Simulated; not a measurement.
# Ge4As: from a guess to a relaxed structure, part 3 of 3

Where does this trial cell of Ge4As go when cell and atoms are let free?

DFT PBE, scalar-relativistic, plane waves, PAW. Earlier steps stand in the parts before.

## Step 4: Final relaxation

The end of the coarse run is made exact in the group found at a tolerance of 0.06 Å and reduced to its primitive cell.

Contents of input.yaml:

```yaml
crystal:
  lattice:
    - [-3.0986862756, 3.0986862756, 3.0986862756]
    - [3.0986862756, -3.0986862756, 3.0986862756]
    - [3.0986862756, 3.0986862756, -3.0986862756]
  atoms:
    - { symbol: Ge, position: [0.0, 0.5081224766, 0.0] }
    - { symbol: Ge, position: [0.4918775234, 0.4918775234, 0.4918775234] }
    - { symbol: Ge, position: [0.0, 0.0, 0.5081224766] }
    - { symbol: Ge, position: [0.5081224766, 0.0, 0.0] }
    - { symbol: As, position: [0.0, 0.0, 0.0] }
basis:
  ecutwfc: 420
kpoints:
  mp_grid: { grid: [8, 8, 8] }
hamiltonian:
  xc: pbe
scf:
  occupations: { method: gaussian, width: 0.1 }
output:
  forces: true
  stress: true
  eigenvalues: true
  write_density: true
  write_potential: true
  elf: true
  volumetric_format: npy
relax:
  adjacent_minimum: "off"
  f_tol: 0.01
  max_steps: 80
  cell: { stress_tol: 0.05 }
```

On the command line:

```
dft run input.yaml --threads 1 --pin off --max-ram 2560MiB --backend cpu --events-out ev --progress --plain --runs-dir out
```

Output:

```text
Warning: RAYON_NUM_THREADS=1 ignored (pool sized by the plan → 1); use --threads N
Engine: dft, x86_64-unknown-linux-gnu
Pseudopotentials: kind: paw
Pseudopotential: Ge, paw, valence charge 14, recommended cutoff 420 eV (normal), Ge.paw
Pseudopotential: As, paw, valence charge 15, recommended cutoff 420 eV (normal), As.paw
Functional definition: PBE
  parameter kappa = 0.804
  parameter beta = 0.06672455060314922
  exchange = pbe_x(kappa = kappa, mu = beta*pi^2/3)
  correlation = pbe_c(beta = beta)
Crystal: 5 atoms, lattice volume = 119.013 Å³
Basis set: ecut = 420 eV, 2315 PW (Γ), exchange–correlation on 72×72×72 points (8 copies of the dense FFT grid, shifted against one another)
Bands: 43, of which v1, the nominal top of the filled ones, is band 36 counted from 1 (35 counted from 0)
Symmetry: 24 space group operations
Space group: I-43m (ITA 217), of the structure as read, at distance tolerance 4.9e-5 Å
k-points: 29 of 512 (time reversal used)
Non-local potential: Ge, projectors of the file, l = 0: 2, l = 1: 2, l = 2: 3, l = 3: 1
Non-local potential: As, projectors of the file, l = 0: 2, l = 1: 2, l = 2: 3, l = 3: 1
PAW form: soft (Blöchl's): semilocal exchange-correlation on the pseudo side does not see the compensation charge
PAW one-centre angular grid: Ge, 590 points (default); XC on 64 Gauss nodes
PAW one-centre angular grid: As, 590 points (default); XC on 64 Gauss nodes
Initial density: superposition of atomic densities (neutral atoms: chi_scale 0, normalization atom), corrected by the library's trained network
Initial wavefunctions: pseudopotential atomic-orbital guess
Functional: x = pbe(κ = 0.804, μ = 0.2195149727645171), c = pbe(β = 0.06672455060314922)
SCF iter   1: F=—  HF=-22033.355445 eV  |F-HF|=—  |Δ(HF+E_count)|=         —  Δρ=1.37e-3  dr2=2.80e-3  ethr=1.77e-3  ⟨swp⟩=6.2  Hψ=4492  notcnv=0
preconditioner: auto → LDOS  [metal: Δε(μ)=0.010 eV  Ē_g=20.767 eV  σ=0.100 eV  W_gap=0.05  n_scr=42 (ndim 8)  ℏωp=26.6 eV  f_vac=0.027  D(μ)=4.78/eV (n_scr^D=42)  β→1.0]
SCF iter   2: F=—  HF=-22033.354155 eV  |F-HF|=—  |Δ(HF+E_count)|=   1.29e-3  Δρ=8.21e-4  dr2=5.33e-4  ethr=3.95e-6  ⟨swp⟩=2.0  Hψ=2364  notcnv=0
SCF iter   3: F=—  HF=-22033.353710 eV  |F-HF|=—  |Δ(HF+E_count)|=   4.45e-4  Δρ=2.56e-4  dr2=9.48e-5  ethr=7.51e-7  ⟨swp⟩=2.0  Hψ=2215  notcnv=0
SCF iter   4: F=—  HF=-22033.353641 eV  |F-HF|=—  |Δ(HF+E_count)|=   6.91e-5  Δρ=9.31e-5  dr2=2.17e-5  ethr=1.34e-7  ⟨swp⟩=2.0  Hψ=2031  notcnv=0
SCF iter   5: F=—  HF=-22033.353628 eV  |F-HF|=—  |Δ(HF+E_count)|=   1.28e-5  Δρ=2.90e-5  dr2=1.14e-6  ethr=3.06e-8  ⟨swp⟩=2.0  Hψ=2216  notcnv=0
SCF iter   6: F=-22033.353627 eV  HF=-22033.353627 eV  |F-HF|=6.22e-8  |Δ(HF+E_count)|=   6.66e-7  Δρ=6.29e-6  dr2=6.72e-8  ethr=1.41e-10  ⟨swp⟩=9.7  Hψ=8566  notcnv=0
SCF 1 converged in 6 iterations: F = -22033.353627 eV  dr2 = 6.72e-8
relax step   1: F+E_penalty+E_count = -22033.35362701 eV  Δ(F+E_penalty+E_count) = +0.000e0 eV  max|allowed force component| = 4.272e-2 eV/Å  Δτ_max = 0.0000 Å  P = -0.530 GPa  Ω = 119.013 Å³  (6 SCF iters, dr2 threshold 1.00e-7 eV, accepted)
Crystal: 5 atoms, lattice volume = 117.198 Å³
Initial density: handed on by an earlier stage of this run
Initial wavefunctions: those handed on with the density
iter 1 solved again at ethr=1.32e-6 eV; its pass at ethr=3.10e-3 eV (dr2=9.35e-4 eV) is discarded
SCF iter   1: F=—  HF=-22033.360008 eV  |F-HF|=—  |Δ(HF+E_count)|=         —  Δρ=9.72e-4  dr2=9.09e-4  ethr=1.32e-6  ⟨swp⟩=1.6  Hψ=5504  notcnv=0
preconditioner: auto → LDOS  [metal: Δε(μ)=0.015 eV  Ē_g=20.816 eV  σ=0.100 eV  W_gap=0.09  n_scr=42 (ndim 8)  ℏωp=26.8 eV  f_vac=0.023  D(μ)=4.99/eV (n_scr^D=42)  β→1.0]
SCF iter   2: F=—  HF=-22033.359970 eV  |F-HF|=—  |Δ(HF+E_count)|=   3.83e-5  Δρ=2.05e-4  dr2=9.96e-5  ethr=1.28e-6  ⟨swp⟩=1.6  Hψ=1282  notcnv=0
SCF iter   3: F=—  HF=-22033.359962 eV  |F-HF|=—  |Δ(HF+E_count)|=   8.44e-6  Δρ=9.59e-5  dr2=1.39e-5  ethr=1.40e-7  ⟨swp⟩=3.0  Hψ=2277  notcnv=0
SCF iter   4: F=—  HF=-22033.359959 eV  |F-HF|=—  |Δ(HF+E_count)|=   2.90e-6  Δρ=4.01e-5  dr2=3.42e-6  ethr=1.96e-8  ⟨swp⟩=2.0  Hψ=2276  notcnv=0
SCF iter   5: F=-22033.359957 eV  HF=-22033.359957 eV  |F-HF|=2.31e-7  |Δ(HF+E_count)|=   1.49e-6  Δρ=1.36e-5  dr2=1.97e-7  ethr=7.04e-10  ⟨swp⟩=6.2  Hψ=7966  notcnv=0
SCF 2 converged in 5 iterations: F = -22033.359957 eV  dr2 = 1.97e-7
relax step   2: F+E_penalty+E_count = -22033.35995706 eV  Δ(F+E_penalty+E_count) = -6.330e-3 eV  max|allowed force component| = 3.104e-2 eV/Å  Δτ_max = 0.0153 Å  P = +0.163 GPa  Ω = 117.198 Å³  energy of the carried Pulay correction = +2.676e-4 eV  (5 SCF iters, dr2 threshold 5.00e-7 eV, accepted)
Crystal: 5 atoms, lattice volume = 117.504 Å³
iter 1 solved again at ethr=2.00e-6 eV; its pass at ethr=3.10e-3 eV (dr2=1.42e-3 eV) is discarded
SCF iter   1: F=—  HF=-22033.363077 eV  |F-HF|=—  |Δ(HF+E_count)|=         —  Δρ=1.57e-3  dr2=1.56e-3  ethr=2.00e-6  ⟨swp⟩=2.0  Hψ=4785  notcnv=0
preconditioner: auto → LDOS  [metal: Δε(μ)=0.010 eV  Ē_g=20.786 eV  σ=0.100 eV  W_gap=0.06  n_scr=42 (ndim 8)  ℏωp=26.8 eV  f_vac=0.025  D(μ)=5.02/eV (n_scr^D=42)  β→1.0]
SCF iter   2: F=—  HF=-22033.363073 eV  |F-HF|=—  |Δ(HF+E_count)|=   3.67e-6  Δρ=1.95e-4  dr2=3.91e-5  ethr=2.00e-6  ⟨swp⟩=1.2  Hψ=1255  notcnv=0
SCF iter   3: F=—  HF=-22033.363074 eV  |F-HF|=—  |Δ(HF+E_count)|=   1.03e-6  Δρ=8.19e-5  dr2=8.33e-6  ethr=5.51e-8  ⟨swp⟩=2.0  Hψ=2132  notcnv=0
SCF iter   4: F=—  HF=-22033.363072 eV  |F-HF|=—  |Δ(HF+E_count)|=   2.43e-6  Δρ=2.71e-5  dr2=9.81e-7  ethr=1.17e-8  ⟨swp⟩=3.0  Hψ=2246  notcnv=0
SCF iter   5: F=—  HF=-22033.363072 eV  |F-HF|=—  |Δ(HF+E_count)|=   2.36e-7  Δρ=9.30e-6  dr2=7.94e-8  ethr=1.38e-9  ⟨swp⟩=2.0  Hψ=2129  notcnv=0
SCF iter   6: F=-22033.363071 eV  HF=-22033.363071 eV  |F-HF|=4.27e-9  |Δ(HF+E_count)|=   7.39e-8  Δρ=1.75e-6  dr2=6.15e-9  ethr=9.39e-11  ⟨swp⟩=7.0  Hψ=7061  notcnv=0
SCF 3 converged in 6 iterations: F = -22033.363071 eV  dr2 = 6.15e-9
relax step   3: F+E_penalty+E_count = -22033.36307142 eV  Δ(F+E_penalty+E_count) = -3.114e-3 eV  max|allowed force component| = 1.600e-3 eV/Å  Δτ_max = 0.0268 Å  P = +0.008 GPa  Ω = 117.504 Å³  energy of the carried Pulay correction = +2.222e-4 eV  (6 SCF iters, dr2 threshold 6.66e-8 eV, accepted)
Initial wavefunctions: pseudopotential atomic-orbital guess (no wavefunctions were taken with the density)
iter 1 solved again at ethr=9.45e-8 eV; its pass at ethr=3.10e-3 eV (dr2=6.71e-5 eV) is discarded
SCF iter   1: F=—  HF=-22033.362866 eV  |F-HF|=—  |Δ(HF+E_count)|=         —  Δρ=6.78e-6  dr2=2.15e-8  ethr=9.45e-8  ⟨swp⟩=2.3  Hψ=7049  notcnv=0
eigensolver tolerance schedule: the retry pair's looser diagonalisation over-reported the residual by 3116.04 of it (diagonalisation noise at 0.10 of the residual, at the tolerance the schedule requests for it); recorded, not acted on — ethr = c·dr2/N_el stays at c = 1.0e-1
preconditioner: auto → LDOS  [metal: Δε(μ)=0.010 eV  Ē_g=20.786 eV  σ=0.100 eV  W_gap=0.05  n_scr=42 (ndim 8)  ℏωp=26.8 eV  f_vac=0.024  D(μ)=5.01/eV (n_scr^D=42)  β→1.0]
SCF iter   2: F=—  HF=-22033.362858 eV  |F-HF|=—  |Δ(HF+E_count)|=   7.99e-6  Δρ=4.60e-6  dr2=1.43e-8  ethr=3.03e-11  ⟨swp⟩=2.5  Hψ=2304  notcnv=0
SCF iter   3: F=—  HF=-22033.362858 eV  |F-HF|=—  |Δ(HF+E_count)|=   2.50e-8  Δρ=1.45e-6  dr2=1.44e-9  ethr=2.02e-11  ⟨swp⟩=2.0  Hψ=2277  notcnv=0
SCF iter   4: F=—  HF=-22033.362858 eV  |F-HF|=—  |Δ(HF+E_count)|=   3.15e-9  Δρ=2.51e-7  dr2=7.67e-11  ethr=2.03e-12  ⟨swp⟩=2.0  Hψ=2277  notcnv=0
SCF iter   5: F=-22033.362858 eV  HF=-22033.362858 eV  |F-HF|=4.73e-11  |Δ(HF+E_count)|=  7.28e-11  Δρ=1.13e-7  dr2=4.00e-11  ethr=1.00e-12  ⟨swp⟩=5.4  Hψ=5621  notcnv=0
SCF 4 converged in 5 iterations: F = -22033.362858 eV  dr2 = 4.00e-11
relax step   4: F+E_penalty+E_count = -22033.36285771 eV  Δ(F+E_penalty+E_count) = +2.137e-4 eV  max|allowed force component| = 1.597e-3 eV/Å  Δτ_max = 0.0000 Å  P = +0.008 GPa  Ω = 117.504 Å³  stress off target by 8.38e-3 GPa  SCF on the basis re-selected at this cell (its energy is not comparable with the rows above)  (5 SCF iters)
basis re-selected at this cell: Δ(F+E_penalty+E_count) = +2.137e-4 eV, ΔP = +0.000 GPa vs the last step (what re-selecting the basis moved, of the pressure what is left beyond the Pulay correction that the steps carried, after the strain that the cell walked since its last selection, with what the two solves' SCF thresholds leave and, on support functions, any second-order correction that the steps lacked; it is no measure of the basis error at this ecutwfc). This SCF's stress stands 8.38e-3 GPa from its target on what of the cell is left free (relax.cell.stress_tol is 5.00e-2 GPa) and its largest allowed force component is 1.60e-3 eV/Å (relax.f_tol is 1.00e-2 eV/Å): within both
SCF converged after 5 iterations
Free energy (F): -22033.362858 eV
Harris-Foulkes:  -22033.362858 eV  (|F-HF|=4.73e-11)
Internal energy: -22033.337797 eV  (E = F + TS)
E sigma→0 (E₀):  -22033.350327 eV
Entropy (-TS):   -0.025061 eV (-5.012 meV/atom)
Fermi energy:    8.233877 eV
--- Per-component energies (eV) ---
  E_band       = -873.530670
  E_kinetic    = 539.844174
  E_local      = -11625.971041  (includes V_loc(G=0)·N_el)
  E_nonlocal   = 987.811399
  E_hartree    = 5273.650043
  E_xc         = -379.058200
  E_vxc        = -333.709161  (∫ρ·V_xc dr)
  E_paw        = -9897.836957  (= ΣΔE_a)
  E_vpaw       = -988.807419  (= ΣTr[D̂ρ^β])
  E_aug_tail   = 0.001135  (compensation charges beyond the density's cutoff)
  E_ewald      = -6931.778349
  E_smearing   = -0.025061  (= −TS)
  E_closure    = 0.000000  (closes the sum)
  Σ components = -22033.362858   (vs F -22033.362858, Δ=0.00e0)
--- Forces (eV/Å), atoms counted from 1 ---
  atom   1  Ge    -0.00159664     0.00159664    -0.00159664
  atom   2  Ge     0.00159664     0.00159664     0.00159664
  atom   3  Ge    -0.00159664    -0.00159664     0.00159664
  atom   4  Ge     0.00159664    -0.00159664    -0.00159664
  atom   5  As     0.00000000    -0.00000000    -0.00000000
  max |Σ_I F_I| component: 1.92e-18 eV/Å
--- Stress (GPa, compression-positive) ---
        0.008383       0.000000      -0.000000
        0.000000       0.008383      -0.000000
       -0.000000      -0.000000       0.008383
  P = ⅓ Tr σ = 0.0084 GPa (0.084 kbar)
--- Band table (eV; the first three rows and the last of 29) ---
  k-point 0: bands = ["-27.7724", "-27.7724", "-27.7724", "-27.7629", "-27.7629", "-16.4803", "-16.4723", "-16.4723", "-16.4383", "-16.4383", "-16.4383", "-16.4309", "-16.4309", "-16.4279", "-16.4279", "-16.4279", "-16.4074", "-16.4074", "-16.4074", "-16.3913", "-16.3913", "-16.3913", "-16.3653", "-16.3653", "-16.3653", "-5.1321", "1.2491", "1.7044", "1.7044", "1.7044", "2.9064", "2.9064", "2.9064", "6.3033", "6.3033", "6.3033", "11.1579", "11.1579", "11.2969", "11.2969", "11.2969", "14.6045", "15.4153"]
  k-point 1: bands = ["-27.7724", "-27.7724", "-27.7723", "-27.7629", "-27.7629", "-16.4780", "-16.4708", "-16.4686", "-16.4396", "-16.4368", "-16.4366", "-16.4297", "-16.4294", "-16.4293", "-16.4278", "-16.4275", "-16.4086", "-16.4074", "-16.4073", "-16.3927", "-16.3918", "-16.3918", "-16.3692", "-16.3672", "-16.3672", "-5.0567", "0.6261", "1.2927", "1.4839", "1.6088", "2.9275", "3.5475", "3.8633", "6.3222", "6.3330", "6.6215", "10.6777", "10.7032", "11.3775", "11.4816", "11.6058", "13.9685", "15.0978"]
  k-point 2: bands = ["-27.7724", "-27.7723", "-27.7721", "-27.7629", "-27.7629", "-16.4718", "-16.4666", "-16.4583", "-16.4433", "-16.4340", "-16.4339", "-16.4326", "-16.4265", "-16.4263", "-16.4262", "-16.4249", "-16.4121", "-16.4071", "-16.4067", "-16.3968", "-16.3930", "-16.3929", "-16.3803", "-16.3724", "-16.3722", "-4.8497", "-0.4179", "0.7697", "1.3917", "1.4055", "2.9755", "4.7494", "5.3143", "6.4338", "6.5534", "7.4861", "9.5774", "9.6286", "11.4077", "12.2973", "12.5356", "12.7668", "13.4729"]
  k-point 28: bands = ["-27.7719", "-27.7719", "-27.7719", "-27.7628", "-27.7628", "-16.4680", "-16.4680", "-16.4680", "-16.4550", "-16.4550", "-16.4550", "-16.4210", "-16.4210", "-16.4210", "-16.4140", "-16.4069", "-16.4069", "-16.4069", "-16.4019", "-16.4019", "-16.4019", "-16.3897", "-16.3897", "-16.3632", "-16.3632", "-3.8791", "-1.0785", "-1.0785", "-1.0785", "4.1513", "4.1769", "4.1769", "7.4447", "7.4447", "7.4447", "8.6549", "8.6549", "8.6549", "9.8100", "13.1718", "13.1718", "13.1718", "14.1460"]
--- Relaxed structure (3 steps of the walk, 3 accepted, 1 SCFs on fresh bases) ---
  F+E_penalty+E_count = -22033.36285771 eV   max|allowed force component| = 1.597e-3 eV/Å   (the final SCF, on the basis selected at the relaxed cell)
  cell:  # Å, volume = 117.5042 Å³
    - [-3.085539568431977, 3.085539568431977, 3.085539568431977]
    - [3.085539568431977, -3.085539568431977, 3.085539568431977]
    - [3.085539568431977, 3.085539568431977, -3.085539568431977]
  atoms:
    - { symbol: Ge, position: [0.0, 0.5002766805287141, 0.0] }
    - { symbol: Ge, position: [0.49972331947128595, 0.49972331947128595, 0.49972331947128595] }
    - { symbol: Ge, position: [0.0, 0.0, 0.5002766805287141] }
    - { symbol: Ge, position: [0.5002766805287141, 0.0, 0.0] }
    - { symbol: As, position: [-1.679476386141329e-19, -1.6794763861413297e-19, -2.9377704164993834e-35] }
```

Wall time 51 s (1 thread of Intel Xeon Platinum 8259CL at 2.50GHz (Skylake/Cascade Lake), shared host); peak memory 0.48 GiB.

The steps of the relaxation:

```csv
step,energy from step 1 (eV/cell),largest force component (eV/Å),pressure (GPa),volume (Å³)
1,0.0000,0.0427,-0.53,119.01
2,-0.0063,0.0310,0.16,117.20
3,-0.0094,0.0016,0.01,117.50
4,-0.0092,0.0016,0.01,117.50
```

Step 1 is the start. Step 4 repeats the geometry before it on a plane-wave basis chosen anew for that cell, so its energy need not be comparable with the rows above.

Lengths and angles in the start's conventional setting:

|  | before | after | change |
| --- | --- | --- | --- |
| a (Å) | 6.197 | 6.171 | -0.4 % |
| b (Å) | 6.197 | 6.171 | -0.4 % |
| c (Å) | 6.197 | 6.171 | -0.4 % |
| volume (Å³/atom) | 23.80 | 23.50 | -1.3 % |
| shortest distance (Å) | 2.640 | 2.671 | +1.2 % |
| space group (0.01 Å) | I-43m | Im-3m | changed |

Forces and stress were held to the start's 24 operations: a distortion of lower symmetry was not tested.

Axes a, b and c in the maps are those of this run's conventional cell (a, b, c = 6.171, 6.171, 6.171 Å).

Density in a lattice plane of the grid's cell (edges 6.17 and 6.17 Å, at 0.250 of the third edge), which holds Ge.

Ten even steps from '0' (0.05 e/Å³) to '9' (50.47 e/Å³):
```
000000000000000000000000
000000000000000000000000
000000000000000000000000
000002420000000002420000
000015951000000015951000
000002420000000002420000
000000000000000000000000
000000000000000000000000
000000000000000000000000
000000000000000000000000
000000000000000000000000
000000000000000000000000
000000000000000000000000
000002420000000002420000
000015951000000015951000
000002420000000002420000
000000000000000000000000
000000000000000000000000
000000000000000000000000
000000000000000000000000
```
Columns run along the first of these edges and rows up along the second, over one cell in 24 and 20 even steps from the bottom left corner. Atoms in the plane (fractional): Ge at (0.75, 0.75), Ge at (0.25, 0.25), Ge at (0.25, 0.75), Ge at (0.75, 0.25).

ELF in the same plane.

Ten even steps from '0' (0.03) to '9' (0.51):
```
334567888753235788876543
345778889985458998887754
457775457898689875457775
578741014888689841014787
688720502788688720502788
688841014787578741014888
689875457775457775457898
458998887754345778889985
235788876543334567888753
123567665433433456676532
235788876543334567888753
468998887754345778889985
689875457775457775457898
688841014787578741014888
688720303788688720502788
578741014898688841014787
457775457898689875457775
345778889985458998887754
334567888753235788876543
433456676532123567665433
```
Columns run along the first of these edges and rows up along the second, over one cell in 24 and 20 even steps from the bottom left corner. Atoms in the plane (fractional): Ge at (0.75, 0.75), Ge at (0.25, 0.25), Ge at (0.25, 0.75), Ge at (0.75, 0.25).

Both are smooth fields of the valence electrons: close to the nuclei they are not physical.

The highest ELF values outside the cores: 0.63 in the shell around As, 0.8 Å from As; 0.52 beside Ge, off the lines to its neighbours, 1.2 Å from Ge.

## Step 5: A run with other settings

Contents of input.yaml:

```yaml
crystal:
  lattice:
    - [-5.83082465, 5.83082465, 5.83082465]
    - [5.83082465, -5.83082465, 5.83082465]
    - [5.83082465, 5.83082465, -5.83082465]
  atoms:
    - { symbol: Ge, position: [0.0, 0.5002766805, 0.0] }
    - { symbol: Ge, position: [0.4997233195, 0.4997233195, 0.4997233195] }
    - { symbol: Ge, position: [0.0, 0.0, 0.5002766805] }
    - { symbol: Ge, position: [0.5002766805, 0.0, 0.0] }
    - { symbol: As, position: [0.0, 0.0, 0.0] }
basis:
  ecutwfc: 420
kpoints:
  mp_grid: { grid: [8, 8, 8] }
hamiltonian:
  xc: pbe
scf:
  occupations: { method: gaussian, width: 0.1 }
  max_iter: 60
output:
  forces: true
  eigenvalues: true
  stress: true
```

On the command line:

```
dft run input.yaml --threads 1 --pin off --max-ram 2560MiB --backend cpu --events-out ev --progress --plain --runs-dir out
```

Output:

```text
Warning: RAYON_NUM_THREADS=1 ignored (pool sized by the plan → 1); use --threads N
[... 9 set-up lines as earlier in the session ...]
Crystal: 5 atoms, lattice volume = 792.958 Å³
Basis set: ecut = 420 eV, 15587 PW (Γ), exchange–correlation on 144×144×144 points (8 copies of the dense FFT grid, shifted against one another)
Bands: 43, of which v1, the nominal top of the filled ones, is band 36 counted from 1 (35 counted from 0)
[... 1 set-up line as earlier in the session ...]
Space group: I-43m (ITA 217), of the structure as read, at distance tolerance 9.3e-5 Å
k-points: 29 of 512 (time reversal used)
[... 8 set-up lines as earlier in the session ...]
SCF iter   1: F=—  HF=-22018.739619 eV  |F-HF|=—  |Δ(HF+E_count)|=         —  Δρ=2.08e-2  dr2=2.31e1  ethr=1.77e-3  ⟨swp⟩=5.6  Hψ=3488  notcnv=0
preconditioner: auto → LDOS  [metal: Δε(μ)=0.001 eV  Ē_g=3.892 eV  σ=0.100 eV  W_gap=0.01  n_scr=78 (ndim 8)  ℏωp=5.7 eV  f_vac=0.547  D(μ)=41.92/eV (n_scr^D=380)  β→1.0]
SCF iter   2: F=—  HF=-22018.892069 eV  |F-HF|=—  |Δ(HF+E_count)|=   1.52e-1  Δρ=2.40e-2  dr2=3.10e1  ethr=1.77e-3  ⟨swp⟩=3.7  Hψ=2066  notcnv=0
SCF iter   3: F=—  HF=-22016.750832 eV  |F-HF|=—  |Δ(HF+E_count)|=    2.14e0  Δρ=7.89e-3  dr2=2.67e0  ethr=1.77e-3  ⟨swp⟩=2.7  Hψ=1850  notcnv=0
SCF iter   4: F=—  HF=-22017.132341 eV  |F-HF|=—  |Δ(HF+E_count)|=   3.82e-1  Δρ=1.47e-2  dr2=9.92e0  ethr=1.77e-3  ⟨swp⟩=2.3  Hψ=2011  notcnv=0  recentre
SCF iter   5: F=—  HF=-22016.753345 eV  |F-HF|=—  |Δ(HF+E_count)|=   3.79e-1  Δρ=7.73e-3  dr2=3.57e0  ethr=1.77e-3  ⟨swp⟩=3.3  Hψ=2719  notcnv=0
SCF iter   6: F=—  HF=-22016.914343 eV  |F-HF|=—  |Δ(HF+E_count)|=   1.61e-1  Δρ=1.13e-2  dr2=6.24e0  ethr=1.77e-3  ⟨swp⟩=1.9  Hψ=2059  notcnv=0  defer=1
SCF iter   7: F=—  HF=-22016.671816 eV  |F-HF|=—  |Δ(HF+E_count)|=   2.43e-1  Δρ=4.60e-4  dr2=1.00e-2  ethr=1.77e-3  ⟨swp⟩=1.7  Hψ=1474  notcnv=0
SCF iter   8: F=—  HF=-22016.680214 eV  |F-HF|=—  |Δ(HF+E_count)|=   8.40e-3  Δρ=2.65e-3  dr2=3.17e-1  ethr=1.41e-5  ⟨swp⟩=1.9  Hψ=1548  notcnv=0
SCF iter   9: F=—  HF=-22016.672203 eV  |F-HF|=—  |Δ(HF+E_count)|=   8.01e-3  Δρ=4.13e-4  dr2=1.17e-2  ethr=1.41e-5  ⟨swp⟩=2.0  Hψ=1646  notcnv=0
SCF iter  10: F=—  HF=-22016.671783 eV  |F-HF|=—  |Δ(HF+E_count)|=   4.20e-4  Δρ=3.62e-4  dr2=9.09e-3  ethr=1.41e-5  ⟨swp⟩=1.0  Hψ=1247  notcnv=0
SCF iter  11: F=—  HF=-22016.671468 eV  |F-HF|=—  |Δ(HF+E_count)|=   3.15e-4  Δρ=1.07e-4  dr2=8.12e-4  ethr=1.28e-5  ⟨swp⟩=1.0  Hψ=1247  notcnv=0
```

Run time: 63 s. Hardware: 1 thread of Intel Xeon Platinum 8259CL at 2.50GHz (Skylake/Cascade Lake), shared host.

## Step 6: Reading the log

The clock ran out. What it printed up to there is unfinished.

Lengths in bohr were typed where ångström are read, so every distance is 1.89 times too long and the bonds are broken. The shortest distance in the input is 5.05 Å, between atoms 2 (Ge) and 5 (As).

The cure: convert the lengths to the unit that the input reads.

## Step 7: Results

This closing draws on all 3 parts. Changes of volume or cell count from the first structure of part 1.

| quantity | value |
| --- | --- |
| symmetry at the end (tolerance 0.05 Å) | space group Im-3m (No. 229) |
| conventional cell | a = 6.171 Å, b = 6.171 Å, c = 6.171 Å, α = 90.00°, β = 90.00°, γ = 90.00° |
| volume | 23.50 Å³/atom |
| energy over the elements | +0.54 eV/atom |
| gap on the mesh | none (metal) |

In words: The symmetry goes from space group I-43m (No. 217) to space group Im-3m (No. 229) (read at 0.05 Å; 0.001 Å gives I-43m (No. 217)), and the volume per atom shrinks by 2.9 % from the first guess. The formation energy is positive, so the separate elements lie lower. No finished test with a distortion of lower symmetry is shown, so the end may be a saddle point. Where forces pass 15 eV/Å atoms stand far too close, the PAW spheres overlap strongly and those numbers are rough.
